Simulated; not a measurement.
**BGeC (doublet): wave-function methods side by side at a displaced geometry (v1), cc-pVDZ**

Aim: climb from Hartree-Fock through coupled cluster and multireference methods for BGeC (doublet) at one geometry and basis, and see what each rung misses.

Program: an electronic-structure code, Gaussian basis. Level of theory: cc-pVDZ, core rule «outside noble gas», up to 16 orbitals frozen. These are calculated values, not measurements.

The runs, in order: UHF; CCSD(T) on ROHF; CCSD(T) on UHF; BCCD(T) on ROHF; CISD; CCSDT(Q) on ROHF; CCSDT(Q) on UHF; CASSCF and MRCISD+Q, 9 electrons in 9 orbitals; CASSCF and NEVPT2, 9 electrons in 9 orbitals.

23 further runs of the same task are left out: 12 that didn't finish, 11 set aside as unsound or not needed.

## 1. What is computed

The geometry is a PBE0/def2-TZVP stationary point (not a proven minimum) with its atoms shifted at random (size 0.040 Å). No spin-orbit coupling is included. The filled d shell of Ge may be among the frozen orbitals whatever the setting's name suggests; the logs give the count.

3 atoms, charge 0, spin multiplicity 2.

Atoms are counted from 1 here; the program's logs count them from 0.

Bond lengths: B1–Ge2 1.900 Å, Ge2–C3 1.870 Å. Angles: B1–Ge2–C3 177.3°.

In the tables R marks a restricted open-shell determinant and U an unrestricted one; 'frontier' is the active space of 9 electrons in 9 orbitals; energies count from the table's Hartree-Fock row.

## 2. UHF

in.yaml reads:

```yaml
crystal:
  periodic: [false, false, false]
  atoms:
    - {symbol: B, position_ang: [-0.015433, -0.009008, 1.889775]}
    - {symbol: Ge, position_ang: [-0.016266, -0.025151, -0.010480]}
    - {symbol: C, position_ang: [0.031698, 0.034159, -1.879295]}
basis:
  gaussian: {orbitals: cc-pVDZ}
magnetization: {spin_polarized: true, initial_magnetization: 1}
hamiltonian: {xc: hf}
output: {orbitals: {seedname: orbitals}}
```

Launch:

```bash
> dft run in.yaml --threads 1 --pin off --events-out ev --progress --plain --max-ram 2393MiB
```

Output:

```text
Functional definition: HF
  name "HF"
  cite "Fock, Z. Phys. 61, 126 (1930) doi:10.1007/BF01340294"
  parent pbe
  exchange = exact_x
  correlation = 0
595 factors; integrals over basis functions are off by at most 1.0e-3 eV
mean field evaluation 1: about -58161.1806 eV, gradient 1.7e1 eV
mean field evaluation 2: about -58161.1843 eV, gradient 1.7e1 eV
mean field evaluation 4: about -58163.9563 eV, gradient 3.5e0 eV
mean field evaluation 8: about -58164.2663 eV, gradient 1.1e0 eV
mean field evaluation 16: about -58166.9711 eV, gradient 4.2e-1 eV
mean field evaluation 32: about -58166.8813 eV, gradient 1.3e0 eV
mean field evaluation 64: about -58164.8875 eV, gradient 6.0e0 eV
mean field evaluation 96: about -58163.3419 eV, gradient 1.1e1 eV
mean field evaluation 128: about -58167.0487 eV, gradient 2.5e-1 eV
mean field evaluation 160: about -58165.7918 eV, gradient 3.2e-1 eV
mean field evaluation 192: about -58165.9031 eV, gradient 2.7e-1 eV
mean field evaluation 224: about -58164.5513 eV, gradient 3.7e0 eV
mean field evaluation 256: about -58165.1856 eV, gradient 8.5e-1 eV
mean field evaluation 288: about -58165.9801 eV, gradient 2.6e-1 eV
mean field evaluation 320: about -58164.9902 eV, gradient 1.2e0 eV
mean field evaluation 352: about -58164.4576 eV, gradient 4.8e0 eV
mean field evaluation 384: about -58161.8395 eV, gradient 3.9e0 eV
mean field evaluation 416: about -58166.2863 eV, gradient 4.0e-6 eV
mean field evaluation 448: about -58166.2549 eV, gradient 2.0e0 eV
mean field -58167.05795626 eV, -2137.5999528445 hartree, gradient 2.8e-6 eV, S^2 2.468051; 7 other end points of the search recorded, 0 dependent functions left out
reference -58167.05795626 eV, -2137.5999528445 hartree; 22, 21 occupied and 33, 34 virtual orbitals, 595 factors
Total energy: -58167.05795626 eV, -2137.5999528445 hartree
```

It took 7 s on 1 thread of Arm Neoverse V2, shared host.

From the report: ⟨S²⟩ of the determinant 2.468 (pure doublet: 0.75). The determinant is far from a pure spin state, so its energy mixes those of several spin states (harmless only where they are near-degenerate, as at dissociation).

## 3. CCSD(T) on ROHF

Edit in.yaml of step 2 so:

```diff
@@ -8,4 +8,3 @@
   gaussian: {orbitals: cc-pVDZ}
-magnetization: {spin_polarized: true, initial_magnetization: 1}
-hamiltonian: {xc: hf}
-output: {orbitals: {seedname: orbitals}}
+magnetization: {spin_polarized: false, initial_magnetization: 1}
+correlation: {method: ccsd_t, electrons: outside_noble_gas}
```

Same command.

Output, cut to the lines that bear on the results:

```text
Functional definition: HF
  name "HF"
  cite "Fock, Z. Phys. 61, 126 (1930) doi:10.1007/BF01340294"
  parent pbe
[...]
595 factors; integrals over basis functions are off by at most 1.0e-3 eV
[...]
mean field -58164.98534886 eV, -2137.5237859275 hartree, gradient 3.5e-10 eV, S^2 0.750000; 32 other end points of the search recorded, 0 dependent functions left out
[...]
determinant -58164.98534886 eV, -2137.5237859275 hartree, with singles and doubles -58172.91079541 eV, -2137.8150407162 hartree
determinant -58164.98420357 eV, -2137.5237438389 hartree, with singles and doubles -58172.91141160 eV, -2137.8150633608 hartree
determinant -58164.84115917 eV, -2137.5184870540 hartree, with singles and doubles -58172.94366751 eV, -2137.8162487435 hartree
determinant -58164.84097029 eV, -2137.5184801128 hartree, with singles and doubles -58172.94390409 eV, -2137.8162574377 hartree
[...]
determinant -58164.46114006 eV, -2137.5045216095 hartree, with singles and doubles -58173.29318488 eV, -2137.8290932701 hartree
determinant -58164.46114006 eV, -2137.5045216095 hartree, with singles and doubles -58173.35323865 eV, -2137.8313002055 hartree
[...]
unrestricted determinant -58167.05795626 eV, -2137.5999528445 hartree, S^2 2.4681
16 core orbitals not correlated: weight in the atoms' cores, before any rotation towards them, 0.998 or more for the frozen orbitals, at most 0.002 for the correlated occupied ones
reference -58163.53332259 eV, -2137.4704249462 hartree; 6, 5 occupied and 33, 34 virtual orbitals, 595 factors
second order -10.43202175 eV of doubles, -0.23947652 eV of singles
cycle   1  -8.35925966 eV  change    6.1e-1 eV  update   2.3e-1
[...]
cycle  29  -9.68998652 eV  change    4.4e-6 eV  update   7.4e-6
perturbative correction -1.27549595 eV, -0.0468736116 hartree
WARN: the results are in doubt because among natural orbitals full CI differs from the method by -0.167 eV
Total energy: -58174.49880506 eV, -2137.8733989944 hartree
In doubt: among natural orbitals full CI differs from the method by -0.167 eV
```

It took 71 s on 1 thread of Arm Neoverse V2, shared host.

From the report: correlation -10.9655 eV; T1 0.087; largest double amplitude 0.16. The program marks this result as in doubt; its last lines say why.

## 4. CCSD(T) on UHF

Edit in.yaml of step 3 so:

```diff
@@ -8,3 +8,3 @@
   gaussian: {orbitals: cc-pVDZ}
-magnetization: {spin_polarized: false, initial_magnetization: 1}
+magnetization: {spin_polarized: true, initial_magnetization: 1}
 correlation: {method: ccsd_t, electrons: outside_noble_gas}
```

Launched as before.

Output, cut to the lines that bear on the results:

```text
Functional definition: HF
  name "HF"
  cite "Fock, Z. Phys. 61, 126 (1930) doi:10.1007/BF01340294"
  parent pbe
[...]
595 factors; integrals over basis functions are off by at most 1.0e-3 eV
[...]
mean field -58167.05795626 eV, -2137.5999528445 hartree, gradient 2.8e-6 eV, S^2 2.468051; 44 other end points of the search recorded, 0 dependent functions left out
determinant -58167.05795626 eV, -2137.5999528445 hartree, with singles and doubles -58173.64182936 eV, -2137.8419057185 hartree
determinant -58166.98462967 eV, -2137.5972581422 hartree, with singles and doubles -58173.38484872 eV, -2137.8324618541 hartree
determinant -58166.29841101 eV, -2137.5720400715 hartree, with singles and doubles -58172.76467128 eV, -2137.8096707533 hartree
determinant -58166.28628981 eV, -2137.5715946255 hartree, with singles and doubles -58173.12819921 eV, -2137.8230301584 hartree
[...]
determinant -58166.23982873 eV, -2137.5698872125 hartree, with singles and doubles -58173.43598663 eV, -2137.8343411375 hartree
determinant -58166.09462805 eV, -2137.5645511857 hartree, with singles and doubles -58173.44287801 eV, -2137.8345943912 hartree
determinant -58165.95849770 eV, -2137.5595484879 hartree, with singles and doubles -58173.41073542 eV, -2137.8334131728 hartree
determinant -58164.54398096 eV, -2137.5075659563 hartree, with singles and doubles -58173.28280176 eV, -2137.8287116975 hartree
16 core orbitals not correlated: weight in the atoms' cores, before any rotation towards them, 0.998 or more for the frozen orbitals, at most 0.001 for the correlated occupied ones
reference -58167.05795626 eV, -2137.5999528445 hartree; 6, 5 occupied and 33, 34 virtual orbitals, 595 factors
second order -5.35892739 eV of doubles, -0.00000000 eV of singles
cycle   1  -6.64801503 eV  change   -1.2e-6 eV  update   2.9e-6
perturbative correction -0.52145488 eV, -0.0191631134 hartree
Total energy: -58174.22742617 eV, -2137.8634260040 hartree
```

Wall time 71 s (1 thread of Arm Neoverse V2, shared host).

From the report: ⟨S²⟩ of the determinant 2.468 (pure doublet: 0.75); correlation -7.1695 eV; T1 0.083; largest double amplitude 0.09. The determinant is far from a pure spin state, so its energy mixes those of several spin states (harmless only where they are near-degenerate, as at dissociation).

## 5. BCCD(T) on ROHF

Edit in.yaml of step 4 so:

```diff
@@ -8,3 +8,3 @@
   gaussian: {orbitals: cc-pVDZ}
-magnetization: {spin_polarized: true, initial_magnetization: 1}
-correlation: {method: ccsd_t, electrons: outside_noble_gas}
+magnetization: {spin_polarized: false, initial_magnetization: 1}
+correlation: {method: bccd_t, electrons: outside_noble_gas}
```

Launched as before.

Output, cut to the lines that bear on the results:

```text
Functional definition: HF
  name "HF"
  cite "Fock, Z. Phys. 61, 126 (1930) doi:10.1007/BF01340294"
  parent pbe
[...]
595 factors; integrals over basis functions are off by at most 1.0e-3 eV
[...]
mean field -58164.98534886 eV, -2137.5237859275 hartree, gradient 3.5e-10 eV, S^2 0.750000; 32 other end points of the search recorded, 0 dependent functions left out
[...]
determinant -58164.98534886 eV, -2137.5237859275 hartree, with singles and doubles -58172.91079541 eV, -2137.8150407162 hartree
determinant -58164.98420357 eV, -2137.5237438389 hartree, with singles and doubles -58172.91141160 eV, -2137.8150633608 hartree
determinant -58164.84115917 eV, -2137.5184870540 hartree, with singles and doubles -58172.94366751 eV, -2137.8162487435 hartree
determinant -58164.84097029 eV, -2137.5184801128 hartree, with singles and doubles -58172.94390409 eV, -2137.8162574377 hartree
[...]
determinant -58164.46114006 eV, -2137.5045216095 hartree, with singles and doubles -58173.29318488 eV, -2137.8290932701 hartree
determinant -58164.46114006 eV, -2137.5045216095 hartree, with singles and doubles -58173.35323865 eV, -2137.8313002055 hartree
[...]
unrestricted determinant -58167.05795626 eV, -2137.5999528445 hartree, S^2 2.4681
16 core orbitals not correlated: weight in the atoms' cores, before any rotation towards them, 0.998 or more for the frozen orbitals, at most 0.002 for the correlated occupied ones
reference -58163.53332259 eV, -2137.4704249462 hartree; 6, 5 occupied and 33, 34 virtual orbitals, 595 factors
second order -10.43202175 eV of doubles, -0.23947652 eV of singles
cycle   1  -9.27310105 eV  change    4.2e-1 eV  update   7.9e-2
[...]
cycle  29  -9.57258517 eV  change   -1.3e-5 eV  update   8.2e-6
perturbative correction -1.43361994 eV, -0.0526845612 hartree
WARN: the results are in doubt because among natural orbitals full CI differs from the method by -0.127 eV
Total energy: -58174.53952770 eV, -2137.8748955238 hartree
In doubt: among natural orbitals full CI differs from the method by -0.127 eV
```

It took 73 s on 1 thread of Arm Neoverse V2, shared host.

From the report: correlation -11.0062 eV; largest double amplitude 0.16. The program marks this result as in doubt; its last lines say why.

(Continued in part 2 of 2.)
